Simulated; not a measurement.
**[YbCl6]3- (doublet): a spread of methods and bases**

Aim: run [YbCl6]3- (doublet) under a spread of inputs, and see what each costs and gives.

The runs use an electronic-structure code, Gaussian basis; the settings change from run to run.

## Step 1: The relaxed structure

The structure was relaxed beforehand with PBE-D4/def2-SVP. Yb takes a core potential in def2 sets; no spin-orbit term is included.

7 atoms, charge -3, spin multiplicity 2.

Atoms are counted from 1 here; the program's logs count them from 0.

Bond lengths: Yb1–Cl2 2.708 Å, Yb1–Cl3 2.708 Å, Yb1–Cl4 2.708 Å, Yb1–Cl5 2.708 Å, Yb1–Cl6 2.708 Å, Yb1–Cl7 2.708 Å. Angles: Cl2–Yb1–Cl3 180.0°, Cl2–Yb1–Cl4 91.2°, Cl2–Yb1–Cl5 88.8°, Cl2–Yb1–Cl6 88.8°, Cl2–Yb1–Cl7 91.1°, Cl3–Yb1–Cl4 88.9°, Cl3–Yb1–Cl5 91.1°, Cl3–Yb1–Cl6 91.1°, Cl3–Yb1–Cl7 88.9°, Cl4–Yb1–Cl5 180.0°, Cl4–Yb1–Cl6 88.9°, Cl4–Yb1–Cl7 91.1°, Cl5–Yb1–Cl6 91.2°, Cl5–Yb1–Cl7 88.9°, Cl6–Yb1–Cl7 180.0°.

## Step 2: SVWN5/def2-TZVP

Options: restricted open-shell orbitals, atoms shaken by 0.08 Å.

Contents of in.yaml:

```yaml
crystal:
  periodic: [false, false, false]
  atoms:
    - {symbol: Yb, position_ang: [0.042923, 0.066786, 0.023460]}
    - {symbol: Cl, position_ang: [-0.074308, 0.080174, 2.615025]}
    - {symbol: Cl, position_ang: [0.135997, -0.054577, -2.648100]}
    - {symbol: Cl, position_ang: [2.716667, -0.066007, -0.026438]}
    - {symbol: Cl, position_ang: [-2.685913, -0.029136, 0.094518]}
    - {symbol: Cl, position_ang: [-0.004059, 2.810993, -0.003777]}
    - {symbol: Cl, position_ang: [0.027203, -2.803437, 0.041342]}
basis:
  gaussian: {orbitals: def2-TZVP}
total_charge: -3
magnetization: {spin_polarized: false, initial_magnetization: 1}
hamiltonian: {xc: {name: SVWN5}}
```

The run is started by

```
> dft run in.yaml --threads 4 --pin off --events-out ev --progress --plain --max-ram 6963MiB
```

Standard output, shortened:

```text
Functional definition: SVWN5
  name "SVWN5"
  cite "Dirac, Proc. Camb. Phil. Soc. 26, 376 (1930) doi:10.1017/S0305004100016108"
  cite "Slater, Phys. Rev. 81, 385 (1951) doi:10.1103/PhysRev.81.385"
  cite "Vosko, Wilk & Nusair, Can. J. Phys. 58, 1200 (1980) doi:10.1139/p80-159"
[...]
2269 factors; their error is unknown
[...]
mean field -106440.10049867 eV, -3911.6015456347 hartree, gradient 3.4e-6 eV, S^2 0.750000; 14 other end points of the search recorded, 0 dependent functions left out
reference -106440.10057265 eV, -3911.6015483535 hartree; 74, 73 occupied and 244, 245 virtual orbitals, 2269 factors
Total energy: -106440.10057265 eV, -3911.6015483535 hartree
```

It took 2.4 min on 4 threads of Intel Xeon Platinum 8488C, shared host; peak memory 2 GiB.

## Step 3: wB97/def2-mTZVPP

This run has the search for lower states set to full.

Contents of in.yaml:

```yaml
crystal:
  periodic: [false, false, false]
  atoms:
    - {symbol: Yb, position_ang: [0.000002, 0.000121, -0.000115]}
    - {symbol: Cl, position_ang: [-0.048218, 0.024517, 2.707086]}
    - {symbol: Cl, position_ang: [0.047176, -0.023777, -2.707319]}
    - {symbol: Cl, position_ang: [2.707464, 0.036529, -0.006817]}
    - {symbol: Cl, position_ang: [-2.707321, -0.037310, 0.006902]}
    - {symbol: Cl, position_ang: [0.017799, 2.707530, 0.030446]}
    - {symbol: Cl, position_ang: [-0.016901, -2.707600, -0.030173]}
basis:
  gaussian: {orbitals: def2-mTZVPP}
total_charge: -3
magnetization: {spin_polarized: true, initial_magnetization: 1}
hamiltonian: {xc: {name: wB97}}
scf: {lower_state_search: full}
output: {forces: true}
```

Same command.

Standard output, shortened:

```text
Functional definition: wB97
  name "wB97"
  cite "Chai & Head-Gordon, J. Chem. Phys. 128, 084106 (2008) doi:10.1063/1.2834918"
  cite "Becke, J. Chem. Phys. 107, 8554 (1997) doi:10.1063/1.475007"
[...]
  # The coefficients of nought are those of the uniform gas.
[...]
      + integral(e_c_pw_opposite_spin*poly(b97_u_opposite, 1, cos1, cos2, cos3, cos4))
2207 factors; their error is unknown
618 factors; integrals over basis functions are off by at most 1.5e-5 eV
[...]
mean field -106701.40642027 eV, -3921.2043611341 hartree, gradient 5.1e-8 eV, S^2 0.750377; 12 other end points of the search recorded, 0 dependent functions left out
[...]
reference -106701.40639716 eV, -3921.2043602849 hartree; 74, 73 occupied and 160, 161 virtual orbitals, 2207 factors
Total energy: -106701.40639716 eV, -3921.2043602849 hartree
Atom 0 at     0.000002     0.000121    -0.000115 Å, force     0.000172    -0.001209     0.000809 eV/Å
Atom 1 at    -0.048218     0.024517     2.707086 Å, force     0.027438    -0.025857    -0.129250 eV/Å
Atom 2 at     0.047176    -0.023777    -2.707319 Å, force    -0.026813     0.025674     0.129399 eV/Å
Atom 3 at     2.707464     0.036529    -0.006817 Å, force    -0.124688    -0.025961     0.024824 eV/Å
Atom 4 at    -2.707321    -0.037310     0.006902 Å, force     0.124269     0.026574    -0.025271 eV/Å
Atom 5 at     0.017799     2.707530     0.030446 Å, force    -0.025346    -0.124585    -0.026538 eV/Å
Atom 6 at    -0.016901    -2.707600    -0.030173 Å, force     0.024969     0.125364     0.026027 eV/Å
Dipole moment:    -0.000104     0.000531    -0.000269 e Å
```

Run time: 11 min. Hardware: 4 threads of Intel Xeon Platinum 8488C, shared host; peak memory 2.6 GiB.

Largest force 0.135 eV/Å, ⟨S²⟩ 0.750.

## Step 4: HSE06/def2-mTZVPP

Set apart from the defaults: atoms shaken by 0.03 Å, D4 dispersion.

Contents of in.yaml:

```yaml
crystal:
  periodic: [false, false, false]
  atoms:
    - {symbol: Yb, position_ang: [0.007247, 0.012128, -0.004246]}
    - {symbol: Cl, position_ang: [-0.109044, 0.044016, 2.723177]}
    - {symbol: Cl, position_ang: [0.065650, -0.027567, -2.667882]}
    - {symbol: Cl, position_ang: [2.671431, 0.045219, 0.009000]}
    - {symbol: Cl, position_ang: [-2.731900, -0.056575, 0.000093]}
    - {symbol: Cl, position_ang: [-0.007041, 2.727158, 0.050466]}
    - {symbol: Cl, position_ang: [-0.069368, -2.702376, -0.013070]}
basis:
  gaussian: {orbitals: def2-mTZVPP}
total_charge: -3
magnetization: {spin_polarized: true, initial_magnetization: 1}
hamiltonian: {xc: {name: HSE06}, dispersion: d4}
output: {forces: true}
```

Same command.

Standard output, shortened:

```text
Functional definition: HSE06
  name "HSE06"
  cite "Heyd, Scuseria & Ernzerhof, J. Chem. Phys. 118, 8207 (2003) doi:10.1063/1.1564060"
  cite "Krukau, Vydrov, Izmaylov & Scuseria, J. Chem. Phys. 125, 224106 (2006) doi:10.1063/1.2404663"
  cite "Heyd & Scuseria, J. Chem. Phys. 120, 7274 (2004) doi:10.1063/1.1668634"
  cite "Ernzerhof & Perdew, J. Chem. Phys. 109, 3313 (1998) doi:10.1063/1.476928"
  cite "Perdew, Burke & Ernzerhof, Phys. Rev. Lett. 77, 3865 (1996) doi:10.1103/PhysRevLett.77.3865"
  parent pbe
[...]
  # The whole range is PBE's own exchange, as in plane waves. The composition of these papers is wPBEh.
[...]
1921 factors; integrals over basis functions are off by at most 1.1e-3 eV
99 factors; integrals over basis functions are off by at most 5.3e-6 eV
[...]
mean field -106663.41735597 eV, -3919.8082887708 hartree, gradient 1.6e-8 eV, S^2 0.750550; 6 other end points of the search recorded, 0 dependent functions left out
[...]
reference -106663.41743920 eV, -3919.8082918296 hartree; 74, 73 occupied and 160, 161 virtual orbitals, 1921 factors
Total energy: -106663.75387252 eV, -3919.8206555259 hartree
Atom 0 at     0.007247     0.012128    -0.004246 Å, force    -0.315240    -0.039982     0.214943 eV/Å
Atom 1 at    -0.109044     0.044016     2.723177 Å, force     0.081618    -0.030391    -0.182764 eV/Å
Atom 2 at     0.065650    -0.027567    -2.667882 Å, force    -0.022165     0.044803     0.014104 eV/Å
Atom 3 at     2.671431     0.045219     0.009000 Å, force    -0.021504    -0.032045     0.041006 eV/Å
Atom 4 at    -2.731900    -0.056575     0.000093 Å, force     0.197883     0.067413    -0.054982 eV/Å
Atom 5 at    -0.007041     2.727158     0.050466 Å, force    -0.008631    -0.162282    -0.055075 eV/Å
Atom 6 at    -0.069368    -2.702376    -0.013070 Å, force     0.088040     0.152485     0.022767 eV/Å
Dipole moment:     0.134778     0.013627    -0.094362 e Å
```

Wall time 2.4 min (4 threads of Intel Xeon Platinum 8488C, shared host); peak memory 1.9 GiB.

Largest force 0.384 eV/Å, ⟨S²⟩ 0.751.

## Step 5: The runs in one table

| level | charge | multiplicity | geometry | functions | energy (eV) | time |
| --- | --- | --- | --- | --- | --- | --- |
| SVWN5/def2-TZVP | -3 | 2 | shaken | 318 | -106440.101 | 2.4 min |
| wB97/def2-mTZVPP | -3 | 2 | relaxed | 234 | -106701.406 | 11 min |
| HSE06/def2-mTZVPP | -3 | 2 | shaken | 234 | -106663.754 | 2.4 min |

## Step 6: Results

| quantity | value |
| --- | --- |
| runs | 3 |
| quickest | SVWN5/def2-TZVP, 2.4 min |
| slowest | wB97/def2-mTZVPP, 11 min |

In words: The runs differ in state or geometry as well as level, so their energies can't be set against each other. Run time spans a factor of 5, from SVWN5/def2-TZVP to wB97/def2-mTZVPP. The jobs differ in tasks and options as well as level. At the PBE-D4/def2-SVP geometry and in the same state, the sound runs without point charges leave forces up to 0.13 eV/Å (wB97/def2-mTZVPP), against 0.4 eV/Å where the atoms were moved.

A small anion of this charge may not be bound in the gas phase; the finite basis can hold electrons that would leave.
